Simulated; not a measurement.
Geometry optimisation, DFT PBEsol, scalar-relativistic, plane waves, PAW.

Input:

```yaml
crystal:
  lattice:
    - [0.0, 4.4112, 4.4112]
    - [4.4112, 0.0, 4.4112]
    - [4.4112, 4.4112, 0.0]
  atoms:
    - { symbol: Mg, position: [0.0, 0.0, 0.0] }
    - { symbol: O, position: [0.25, 0.25, 0.25] }
    - { symbol: Mg, position: [0.0, 0.0, 0.5] }
    - { symbol: O, position: [0.25, 0.25, 0.75] }
    - { symbol: Mg, position: [0.0, 0.5, 0.0] }
    - { symbol: O, position: [0.25, 0.75, 0.25] }
    - { symbol: Mg, position: [0.0, 0.5, 0.5] }
    - { symbol: O, position: [0.25, 0.75, 0.75] }
    - { symbol: Mg, position: [0.5, 0.0, 0.0] }
    - { symbol: O, position: [0.75, 0.25, 0.25] }
    - { symbol: Mg, position: [0.5, 0.0, 0.5] }
    - { symbol: O, position: [0.75, 0.25, 0.75] }
    - { symbol: Mg, position: [0.5, 0.5, 0.0] }
    - { symbol: O, position: [0.75, 0.75, 0.25] }
    - { symbol: Mg, position: [0.5, 0.5, 0.5] }
    - { symbol: O, position: [0.75, 0.75, 0.75] }
    - { symbol: Ga, position: [0.13141928, 0.62716846, 0.12419926], spin: 1.0 }
magnetization:
  spin_polarized: true
basis:
  ecutwfc: 420.0
kpoints:
  mp_grid: { grid: [2, 2, 2] }
hamiltonian:
  xc: pbesol
  pseudopotentials: { kind: paw, paw: { folder: soft_1 } }
scf:
  occupations: { method: gaussian, width: 0.02 }
  lower_state_search: "off"
relax:
  f_tol: 0.03
  max_steps: 60
  adjacent_minimum: "off"
```

Launched with:

```bash
$ dft run input.yaml --threads 2 --pin off --max-ram 5120MiB --backend cpu --events-out ev --progress --plain --runs-dir out
```

Where does it end, and by what steps?

It converged. The force dipped under the threshold on the way, but the program's further checks kept it going. Limits of this set-up: coarse k mesh, PAW files made for another functional, a small cell, in which the defect meets its images. After 31 steps the energy has fallen by 8.928 eV; Mg13 moved furthest, 1.33 Å. Parted: O2–Mg13 (2.21 → 3.45 Å), O6–Mg13 (2.21 → 3.45 Å), O8–Mg13 (2.21 → 3.45 Å), O14–Ga17 (1.94 → 3.18 Å). Joined: O4–Mg13 (3.82 → 2.08 Å).

```json
{"step": "0", "energy less start (eV)": "0.0000", "largest force component (eV/Å)": "6.789", "accepted": "yes"}
{"step": "2", "energy less start (eV)": "-7.5542", "largest force component (eV/Å)": "0.530", "accepted": "yes"}
{"step": "4", "energy less start (eV)": "-7.7239", "largest force component (eV/Å)": "0.190", "accepted": "yes"}
{"step": "6", "energy less start (eV)": "-7.7487", "largest force component (eV/Å)": "0.018", "accepted": "yes"}
{"step": "8", "energy less start (eV)": "-7.7488", "largest force component (eV/Å)": "0.012", "accepted": "yes"}
{"step": "10", "energy less start (eV)": "-7.7490", "largest force component (eV/Å)": "0.023", "accepted": "yes"}
{"step": "12", "energy less start (eV)": "-7.7496", "largest force component (eV/Å)": "0.044", "accepted": "yes"}
{"step": "14", "energy less start (eV)": "-7.7279", "largest force component (eV/Å)": "0.470", "accepted": "no"}
{"step": "16", "energy less start (eV)": "-7.8027", "largest force component (eV/Å)": "0.378", "accepted": "yes"}
{"step": "18", "energy less start (eV)": "-7.8711", "largest force component (eV/Å)": "0.354", "accepted": "yes"}
{"step": "20", "energy less start (eV)": "-8.0193", "largest force component (eV/Å)": "0.265", "accepted": "yes"}
{"step": "22", "energy less start (eV)": "-8.3352", "largest force component (eV/Å)": "0.907", "accepted": "yes"}
{"step": "24", "energy less start (eV)": "-8.8554", "largest force component (eV/Å)": "0.240", "accepted": "yes"}
{"step": "26", "energy less start (eV)": "-8.9039", "largest force component (eV/Å)": "0.129", "accepted": "yes"}
{"step": "28", "energy less start (eV)": "-8.9146", "largest force component (eV/Å)": "0.059", "accepted": "yes"}
{"step": "30", "energy less start (eV)": "-8.8726", "largest force component (eV/Å)": "0.308", "accepted": "no"}
{"step": "31", "energy less start (eV)": "-8.9284", "largest force component (eV/Å)": "0.004", "accepted": "yes"}
```

```xyz
17
Lattice="0.0000 4.4112 4.4112 4.4112 0.0000 4.4112 4.4112 4.4112 0.0000" Properties=species:S:1:pos:R:3
Mg -0.164 -0.101 -0.217
O 2.267 2.202 1.915
Mg 2.312 2.101 -0.104
O 4.652 4.172 1.968
Mg 2.425 0.166 2.105
O 4.704 2.146 4.409
Mg 4.514 1.988 2.372
O 6.622 4.120 4.352
Mg 0.086 2.142 2.081
O 2.382 4.484 4.385
Mg 2.271 4.286 2.122
O 4.340 6.590 4.237
Mg 1.442 2.971 5.177
O 4.525 4.299 6.506
Mg 4.538 4.327 4.348
O 6.645 6.442 6.690
Ga 2.686 1.727 3.933
```

Run time: 3.9 min on 2 threads of Arm Neoverse V1, with other jobs on the host, peak memory 0.6 GiB.
